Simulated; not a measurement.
# H2Br (doublet): the correlation ladder at distance Br1–H2 along a hydrogen transfer = 1.967 Å, cc-pVDZ

How much of the correlation energy of H2Br (doublet) does each wave-function method recover here?

Method: cc-pVDZ, core rule «outside noble gas», up to 14 orbitals frozen; program: unnamed code, Gaussian basis.

To be run: UHF; CCSD(T) on ROHF; CCSD(T) on UHF; BCCD(T) on ROHF; CISD; CCSDT(Q) on ROHF; CCSDT(Q) on UHF; CCSDTQ on ROHF; CCSDTQ on UHF; CASSCF and MRCISD+Q, 3 electrons in 3 orbitals; CASSCF and NEVPT2, 3 electrons in 3 orbitals; CASSCF and MRCISD+Q, 9 electrons in 6 orbitals; CASSCF and NEVPT2, 9 electrons in 6 orbitals.

1 further run of the same task is left out (for a known fault of the program).

### Step 1. The system

The geometry derives from fragments relaxed apart (PBE0/def2-TZVP) and kept rigid, so it is no stationary point. A hydrogen atom is moved between rigid fragments. No spin-orbit coupling is included. The filled d shell of Br may be among the frozen orbitals whatever the setting's name suggests; the logs give the count.

3 atoms, charge 0, spin multiplicity 2.

Atoms are counted from 1 here; the program's logs count them from 0.

Bond lengths: H2–H3 0.836 Å.

Coordinates:

```
Br    0.0000    0.0000   -1.5900
H     0.0000    0.0000    0.3770
H     0.0000    0.0000    1.2130
```

In the tables R marks a restricted open-shell determinant and U an unrestricted one; 'pair' is the active space of 3 electrons in 3 orbitals; 'valence' is the active space of 9 electrons in 6 orbitals; energies count from the table's Hartree-Fock row.

### Step 2. UHF

in.yaml reads:

```yaml
crystal:
  periodic: [false, false, false]
  atoms:
    - {symbol: Br, position_ang: [0.000000, 0.000000, -1.590000]}
    - {symbol: H, position_ang: [0.000000, 0.000000, 0.377000]}
    - {symbol: H, position_ang: [0.000000, 0.000000, 1.213000]}
basis:
  gaussian: {orbitals: cc-pVDZ}
magnetization: {spin_polarized: true, initial_magnetization: 1}
hamiltonian: {xc: hf}
output: {orbitals: {seedname: orbitals}}
```

The run is started by

```console
$ dft run in.yaml --threads 1 --pin off --events-out ev --progress --plain --max-ram 4096MiB --backend cpu
```

The log of the run:

```text
Functional definition: HF
  name "HF"
  cite "Fock, Z. Phys. 61, 126 (1930) doi:10.1007/BF01340294"
  parent pbe
  exchange = exact_x
  correlation = 0
401 factors; integrals over basis functions are off by at most 1.7e-3 eV
mean field evaluation 1: about -70027.1657 eV, gradient 6.7e0 eV
mean field evaluation 2: about -70027.1660 eV, gradient 6.7e0 eV
mean field evaluation 4: about -70027.8498 eV, gradient 1.1e0 eV
mean field evaluation 8: about -70027.8753 eV, gradient 5.7e-4 eV
mean field evaluation 16: about -70027.6898 eV, gradient 4.8e-1 eV
mean field evaluation 32: about -70027.6364 eV, gradient 5.6e0 eV
mean field -70027.87531687 eV, -2573.4769512961 hartree, gradient 1.5e-5 eV, S^2 0.768113; 3 other end points of the search recorded, 0 dependent functions left out
reference -70027.87531687 eV, -2573.4769512961 hartree; 19, 18 occupied and 18, 19 virtual orbitals, 401 factors
Total energy: -70027.87531687 eV, -2573.4769512961 hartree
```

Run time: 0.71 s. Hardware: 1 thread of AMD EPYC 7R13, shared host.

From the report: ⟨S²⟩ of the determinant 0.768 (pure doublet: 0.75).

### Step 3. CCSD(T) on ROHF

in.yaml: that of step 2 with these lines changed.

```diff
@@ -8,4 +8,4 @@
   gaussian: {orbitals: cc-pVDZ}
-magnetization: {spin_polarized: true, initial_magnetization: 1}
-hamiltonian: {xc: hf}
-output: {orbitals: {seedname: orbitals}}
+magnetization: {spin_polarized: false, initial_magnetization: 1}
+correlation: {method: ccsd_t, electrons: outside_noble_gas}
+output: {forces: true}
```

Same command.

The log of the run, cut to the lines that bear on the results:

```text
Functional definition: HF
  name "HF"
  cite "Fock, Z. Phys. 61, 126 (1930) doi:10.1007/BF01340294"
  parent pbe
[...]
401 factors; integrals over basis functions are off by at most 1.7e-3 eV
[...]
mean field -70027.73678914 eV, -2573.4718604960 hartree, gradient 2.1e-6 eV, S^2 0.750000; 6 other end points of the search recorded, 0 dependent functions left out
[...]
determinant -70027.73678914 eV, -2573.4718604960 hartree, with singles and doubles -70031.90242396 eV, -2573.6249447521 hartree
determinant -70027.36257264 eV, -2573.4581082935 hartree, with singles and doubles -70031.45628630 eV, -2573.6085494954 hartree
determinant -70027.73678914 eV, -2573.4718604960 hartree, with singles and doubles -70031.90247474 eV, -2573.6249466182 hartree
determinant -70027.36257264 eV, -2573.4581082935 hartree, with singles and doubles -70031.45628748 eV, -2573.6085495390 hartree
[...]
14 core orbitals not correlated: weight in the atoms' cores, before any rotation towards them, 1.000 or more for the frozen orbitals, at most 0.000 for the correlated occupied ones
reference -70027.73678914 eV, -2573.4718604960 hartree; 5, 4 occupied and 18, 19 virtual orbitals, 401 factors
second order -3.48531719 eV of doubles, -0.07504039 eV of singles
cycle   1  -4.16568691 eV  change   -1.3e-6 eV  update   1.3e-6
[...]
cycle   3  -4.16568754 eV  change    2.6e-8 eV  update   1.8e-7
perturbative correction -0.04129413 eV, -0.0015175313 hartree
[...]
Total energy: -70031.94377081 eV, -2573.6264642208 hartree
Atom 0 at     0.000000     0.000000    -1.590000 Å, force     0.000000    -0.000000    -0.572295 eV/Å
Atom 1 at     0.000000     0.000000     0.377000 Å, force    -0.000000    -0.000000     2.004598 eV/Å
Atom 2 at     0.000000     0.000000     1.213000 Å, force    -0.000000    -0.000000    -1.432303 eV/Å
Dipole moment:     0.000000     0.000000     0.113201 e Å
```

Wall time 4.7 s (1 thread of AMD EPYC 7R13, shared host).

From the report: correlation -4.2070 eV; T1 0.018; largest double amplitude 0.05.

### Step 4. CCSD(T) on UHF

in.yaml: that of step 3 with these lines changed.

```diff
@@ -8,3 +8,3 @@
   gaussian: {orbitals: cc-pVDZ}
-magnetization: {spin_polarized: false, initial_magnetization: 1}
+magnetization: {spin_polarized: true, initial_magnetization: 1}
 correlation: {method: ccsd_t, electrons: outside_noble_gas}
```

Launched as before.

The log of the run, cut to the lines that bear on the results:

```text
Functional definition: HF
  name "HF"
  cite "Fock, Z. Phys. 61, 126 (1930) doi:10.1007/BF01340294"
  parent pbe
[...]
401 factors; integrals over basis functions are off by at most 1.7e-3 eV
[...]
mean field -70027.87531687 eV, -2573.4769512961 hartree, gradient 1.2e-6 eV, S^2 0.768113; 7 other end points of the search recorded, 0 dependent functions left out
determinant -70027.87531687 eV, -2573.4769512961 hartree, with singles and doubles -70031.90623806 eV, -2573.6250849178 hartree
determinant -70027.45880347 eV, -2573.4616447110 hartree, with singles and doubles -70031.46048730 eV, -2573.6087038796 hartree
determinant -70027.87531687 eV, -2573.4769512961 hartree, with singles and doubles -70031.90622080 eV, -2573.6250842836 hartree
determinant -70027.45880347 eV, -2573.4616447110 hartree, with singles and doubles -70031.46048448 eV, -2573.6087037758 hartree
14 core orbitals not correlated: weight in the atoms' cores, before any rotation towards them, 1.000 or more for the frozen orbitals, at most 0.000 for the correlated occupied ones
reference -70027.87531687 eV, -2573.4769512961 hartree; 5, 4 occupied and 18, 19 virtual orbitals, 401 factors
second order -3.41366186 eV of doubles, -0.00000000 eV of singles
cycle   1  -4.03090509 eV  change   -1.2e-6 eV  update   1.2e-6
[...]
cycle   3  -4.03090596 eV  change   -1.2e-7 eV  update   2.0e-7
perturbative correction -0.03932853 eV, -0.0014452967 hartree
[...]
Total energy: -70031.94555136 eV, -2573.6265296548 hartree
Atom 0 at     0.000000     0.000000    -1.590000 Å, force     0.000000    -0.000000    -0.574549 eV/Å
Atom 1 at     0.000000     0.000000     0.377000 Å, force     0.000000     0.000000     2.009357 eV/Å
Atom 2 at     0.000000     0.000000     1.213000 Å, force     0.000000    -0.000000    -1.434808 eV/Å
Dipole moment:     0.000000    -0.000000     0.112941 e Å
```

Run time: 5 s. Hardware: 1 thread of AMD EPYC 7R13, shared host.

From the report: ⟨S²⟩ of the determinant 0.768 (pure doublet: 0.75); correlation -4.0702 eV; T1 0.010; largest double amplitude 0.05.

### Step 5. BCCD(T) on ROHF

in.yaml: that of step 4 with these lines changed.

```diff
@@ -8,4 +8,3 @@
   gaussian: {orbitals: cc-pVDZ}
-magnetization: {spin_polarized: true, initial_magnetization: 1}
-correlation: {method: ccsd_t, electrons: outside_noble_gas}
-output: {forces: true}
+magnetization: {spin_polarized: false, initial_magnetization: 1}
+correlation: {method: bccd_t, electrons: outside_noble_gas}
```

Same command.

The log of the run, cut to the lines that bear on the results:

```text
Functional definition: HF
  name "HF"
  cite "Fock, Z. Phys. 61, 126 (1930) doi:10.1007/BF01340294"
  parent pbe
[...]
401 factors; integrals over basis functions are off by at most 1.7e-3 eV
[...]
mean field -70027.73678914 eV, -2573.4718604960 hartree, gradient 2.1e-6 eV, S^2 0.750000; 6 other end points of the search recorded, 0 dependent functions left out
[...]
determinant -70027.73678914 eV, -2573.4718604960 hartree, with singles and doubles -70031.90242396 eV, -2573.6249447521 hartree
determinant -70027.36257264 eV, -2573.4581082935 hartree, with singles and doubles -70031.45628630 eV, -2573.6085494954 hartree
determinant -70027.73678914 eV, -2573.4718604960 hartree, with singles and doubles -70031.90247474 eV, -2573.6249466182 hartree
determinant -70027.36257264 eV, -2573.4581082935 hartree, with singles and doubles -70031.45628748 eV, -2573.6085495390 hartree
[...]
14 core orbitals not correlated: weight in the atoms' cores, before any rotation towards them, 1.000 or more for the frozen orbitals, at most 0.000 for the correlated occupied ones
reference -70027.73678914 eV, -2573.4718604960 hartree; 5, 4 occupied and 18, 19 virtual orbitals, 401 factors
second order -3.48531719 eV of doubles, -0.07504039 eV of singles
cycle   1  -4.16769710 eV  change   -2.0e-3 eV  update   3.3e-3
[...]
cycle   8  -4.16558132 eV  change   -2.2e-6 eV  update   2.6e-6
perturbative correction -0.04131548 eV, -0.0015183161 hartree
Total energy: -70031.94368595 eV, -2573.6264611022 hartree
```

Wall time 8 s (1 thread of AMD EPYC 7R13, shared host).

From the report: correlation -4.2069 eV; largest double amplitude 0.05.

### Step 6. CISD

in.yaml: that of step 5 with these lines changed.

```diff
@@ -9,2 +9,2 @@
 magnetization: {spin_polarized: false, initial_magnetization: 1}
-correlation: {method: bccd_t, electrons: outside_noble_gas}
+correlation: {active_space: {ras: {orbitals: [4, 1, 18], electrons: 9, max_holes: 2, max_particles: 2}, fixed_orbitals: true}}
```

Same command.

The log of the run:

```text
Functional definition: HF
  name "HF"
  cite "Fock, Z. Phys. 61, 126 (1930) doi:10.1007/BF01340294"
  parent pbe
  exchange = exact_x
  correlation = 0
401 factors; integrals over basis functions are off by at most 1.7e-3 eV
mean field evaluation 1: about -70027.0632 eV, gradient 6.9e0 eV
mean field evaluation 2: about -70027.0634 eV, gradient 6.9e0 eV
mean field evaluation 4: about -70027.7017 eV, gradient 1.2e0 eV
mean field evaluation 8: about -70027.7368 eV, gradient 1.6e-4 eV
mean field evaluation 16: about -70027.3626 eV, gradient 1.5e-4 eV
mean field evaluation 32: about -70027.7356 eV, gradient 1.9e-1 eV
mean field -70027.73678914 eV, -2573.4718604960 hartree, gradient 2.1e-6 eV, S^2 0.750000; 6 other end points of the search recorded, 0 dependent functions left out
reference -70027.73678914 eV, -2573.4718604960 hartree; 19, 18 occupied and 18, 19 virtual orbitals, 401 factors
state -70031.70504534 eV, -2573.6176912218 hartree
Total energy: -70031.70504534 eV, -2573.6176912218 hartree
```

Run time: 1.3 s. Hardware: 1 thread of AMD EPYC 7R13, shared host.

From the report: 3,800 determinants.

### Step 7. CCSDT(Q) on ROHF

in.yaml: that of step 6 with these lines changed.

```diff
@@ -9,2 +9,2 @@
 magnetization: {spin_polarized: false, initial_magnetization: 1}
-correlation: {active_space: {ras: {orbitals: [4, 1, 18], electrons: 9, max_holes: 2, max_particles: 2}, fixed_orbitals: true}}
+correlation: {method: ccsdt_q, electrons: outside_noble_gas}
```

The command is unchanged.

The log of the run, cut to the lines that bear on the results:

```text
Functional definition: HF
  name "HF"
  cite "Fock, Z. Phys. 61, 126 (1930) doi:10.1007/BF01340294"
  parent pbe
[...]
645 factors; integrals over basis functions are off by at most 1.6e-7 eV
[...]
mean field -70027.73681212 eV, -2573.4718613407 hartree, gradient 2.0e-6 eV, S^2 0.750000; 6 other end points of the search recorded, 0 dependent functions left out
[...]
determinant -70027.73681212 eV, -2573.4718613407 hartree, with singles and doubles -70031.90243992 eV, -2573.6249453388 hartree
determinant -70027.36259104 eV, -2573.4581089697 hartree, with singles and doubles -70031.45629917 eV, -2573.6085499687 hartree
determinant -70027.73681212 eV, -2573.4718613407 hartree, with singles and doubles -70031.90249093 eV, -2573.6249472131 hartree
determinant -70027.36259104 eV, -2573.4581089697 hartree, with singles and doubles -70031.45630025 eV, -2573.6085500082 hartree
[...]
14 core orbitals not correlated: weight in the atoms' cores, before any rotation towards them, 1.000 or more for the frozen orbitals, at most 0.000 for the correlated occupied ones
reference -70027.73681212 eV, -2573.4718613407 hartree; 5, 4 occupied and 18, 19 virtual orbitals, 645 factors
second order -3.48531835 eV of doubles, -0.07504034 eV of singles
cycle   1  -4.01579135 eV  change   -4.5e-1 eV  update   4.7e-2
[...]
cycle  12  -4.21405237 eV  change   -1.2e-8 eV  update   6.2e-7
perturbative correction -0.00451302 eV, -0.0001658506 hartree
Total energy: -70031.95537752 eV, -2573.6268907596 hartree
```

Run time: 8 s. Hardware: 1 thread of AMD EPYC 7R13, shared host.

From the report: correlation -4.2186 eV; T1 0.018; largest double amplitude 0.06.

### Step 8. CCSDT(Q) on UHF

in.yaml: that of step 7 with these lines changed.

```diff
@@ -8,3 +8,3 @@
   gaussian: {orbitals: cc-pVDZ}
-magnetization: {spin_polarized: false, initial_magnetization: 1}
+magnetization: {spin_polarized: true, initial_magnetization: 1}
 correlation: {method: ccsdt_q, electrons: outside_noble_gas}
```

The command is unchanged.

The log of the run, cut to the lines that bear on the results:

```text
Functional definition: HF
  name "HF"
  cite "Fock, Z. Phys. 61, 126 (1930) doi:10.1007/BF01340294"
  parent pbe
[...]
645 factors; integrals over basis functions are off by at most 1.6e-7 eV
[...]
mean field -70027.87533971 eV, -2573.4769521355 hartree, gradient 1.2e-6 eV, S^2 0.768113; 7 other end points of the search recorded, 0 dependent functions left out
determinant -70027.87533971 eV, -2573.4769521355 hartree, with singles and doubles -70031.90625425 eV, -2573.6250855127 hartree
determinant -70027.45882226 eV, -2573.4616454016 hartree, with singles and doubles -70031.46049988 eV, -2573.6087043418 hartree
determinant -70027.87533971 eV, -2573.4769521355 hartree, with singles and doubles -70031.90623692 eV, -2573.6250848757 hartree
determinant -70027.45882226 eV, -2573.4616454016 hartree, with singles and doubles -70031.46049721 eV, -2573.6087042437 hartree
14 core orbitals not correlated: weight in the atoms' cores, before any rotation towards them, 1.000 or more for the frozen orbitals, at most 0.000 for the correlated occupied ones
reference -70027.87533971 eV, -2573.4769521355 hartree; 5, 4 occupied and 18, 19 virtual orbitals, 645 factors
second order -3.41366300 eV of doubles, -0.00000000 eV of singles
cycle   1  -3.87232681 eV  change   -4.6e-1 eV  update   4.7e-2
[...]
cycle  13  -4.07733926 eV  change    4.8e-7 eV  update   3.5e-7
perturbative correction -0.00443510 eV, -0.0001629870 hartree
Total energy: -70031.95711407 eV, -2573.6269545766 hartree
```

Wall time 6.5 s (1 thread of AMD EPYC 7R13, shared host).

From the report: ⟨S²⟩ of the determinant 0.768 (pure doublet: 0.75); correlation -4.0818 eV; T1 0.010; largest double amplitude 0.06.

### Step 9. CCSDTQ on ROHF

in.yaml: that of step 8 with these lines changed.

```diff
@@ -8,3 +8,3 @@
   gaussian: {orbitals: cc-pVDZ}
-magnetization: {spin_polarized: true, initial_magnetization: 1}
-correlation: {method: ccsdt_q, electrons: outside_noble_gas}
+magnetization: {spin_polarized: false, initial_magnetization: 1}
+correlation: {method: ccsdtq, electrons: outside_noble_gas}
```

The run is started by

```console
$ dft run in.yaml --threads 2 --pin off --events-out ev --progress --plain --max-ram 24576MiB --backend cuda --devices 0, --max-vram 18GiB
```

The log of the run, cut to the lines that bear on the results:

```text
Functional definition: HF
  name "HF"
  cite "Fock, Z. Phys. 61, 126 (1930) doi:10.1007/BF01340294"
  parent pbe
[...]
645 factors; integrals over basis functions are off by at most 1.6e-7 eV
[...]
mean field -70027.73681212 eV, -2573.4718613407 hartree, gradient 2.0e-6 eV, S^2 0.750000; 6 other end points of the search recorded, 0 dependent functions left out
[...]
determinant -70027.73681212 eV, -2573.4718613407 hartree, with singles and doubles -70031.90243965 eV, -2573.6249453286 hartree
determinant -70027.36259104 eV, -2573.4581089697 hartree, with singles and doubles -70031.45629837 eV, -2573.6085499389 hartree
determinant -70027.73681212 eV, -2573.4718613407 hartree, with singles and doubles -70031.90249015 eV, -2573.6249471846 hartree
determinant -70027.36259104 eV, -2573.4581089697 hartree, with singles and doubles -70031.45629940 eV, -2573.6085499770 hartree
[...]
14 core orbitals not correlated: weight in the atoms' cores, before any rotation towards them, 1.000 or more for the frozen orbitals, at most 0.000 for the correlated occupied ones
reference -70027.73681212 eV, -2573.4718613407 hartree; 5, 4 occupied and 18, 19 virtual orbitals, 645 factors
second order -3.48531835 eV of doubles, -0.07504034 eV of singles
cycle   1  -4.01579233 eV  change   -4.5e-1 eV  update   4.7e-2
[...]
cycle  13  -4.21892934 eV  change   -4.8e-7 eV  update   9.9e-7
Total energy: -70031.95574146 eV, -2573.6269041343 hartree
```

Wall time 25 s (1 × H100 (card shared with other runs) with 2 threads of AMD EPYC 7R13, shared host); peak host memory 0.85 GiB.

From the report: correlation -4.2189 eV; T1 0.018; largest double amplitude 0.06.

### Step 10. CCSDTQ on UHF

in.yaml: that of step 9 with these lines changed.

```diff
@@ -8,3 +8,3 @@
   gaussian: {orbitals: cc-pVDZ}
-magnetization: {spin_polarized: false, initial_magnetization: 1}
+magnetization: {spin_polarized: true, initial_magnetization: 1}
 correlation: {method: ccsdtq, electrons: outside_noble_gas}
```

Launched as before.

The log of the run, cut to the lines that bear on the results:

```text
Functional definition: HF
  name "HF"
  cite "Fock, Z. Phys. 61, 126 (1930) doi:10.1007/BF01340294"
  parent pbe
[...]
645 factors; integrals over basis functions are off by at most 1.6e-7 eV
[...]
mean field -70027.87533971 eV, -2573.4769521355 hartree, gradient 1.2e-6 eV, S^2 0.768113; 7 other end points of the search recorded, 0 dependent functions left out
determinant -70027.87533971 eV, -2573.4769521355 hartree, with singles and doubles -70031.90625342 eV, -2573.6250854822 hartree
determinant -70027.45882226 eV, -2573.4616454016 hartree, with singles and doubles -70031.46049920 eV, -2573.6087043166 hartree
determinant -70027.87533971 eV, -2573.4769521355 hartree, with singles and doubles -70031.90623621 eV, -2573.6250848496 hartree
determinant -70027.45882226 eV, -2573.4616454016 hartree, with singles and doubles -70031.46049631 eV, -2573.6087042106 hartree
14 core orbitals not correlated: weight in the atoms' cores, before any rotation towards them, 1.000 or more for the frozen orbitals, at most 0.000 for the correlated occupied ones
reference -70027.87533971 eV, -2573.4769521355 hartree; 5, 4 occupied and 18, 19 virtual orbitals, 645 factors
second order -3.41366300 eV of doubles, -0.00000000 eV of singles
cycle   1  -3.87232775 eV  change   -4.6e-1 eV  update   4.7e-2
[...]
cycle  14  -4.08218016 eV  change    9.7e-9 eV  update   4.9e-7
Total energy: -70031.95751987 eV, -2573.6269694894 hartree
```

Wall time 39 s (1 × H100 (card shared with other runs) with 2 threads of AMD EPYC 7R13, shared host); peak host memory 0.84 GiB.

From the report: ⟨S²⟩ of the determinant 0.768 (pure doublet: 0.75); correlation -4.0822 eV; T1 0.010; largest double amplitude 0.06.

(Part 1 of 2 ends here.)
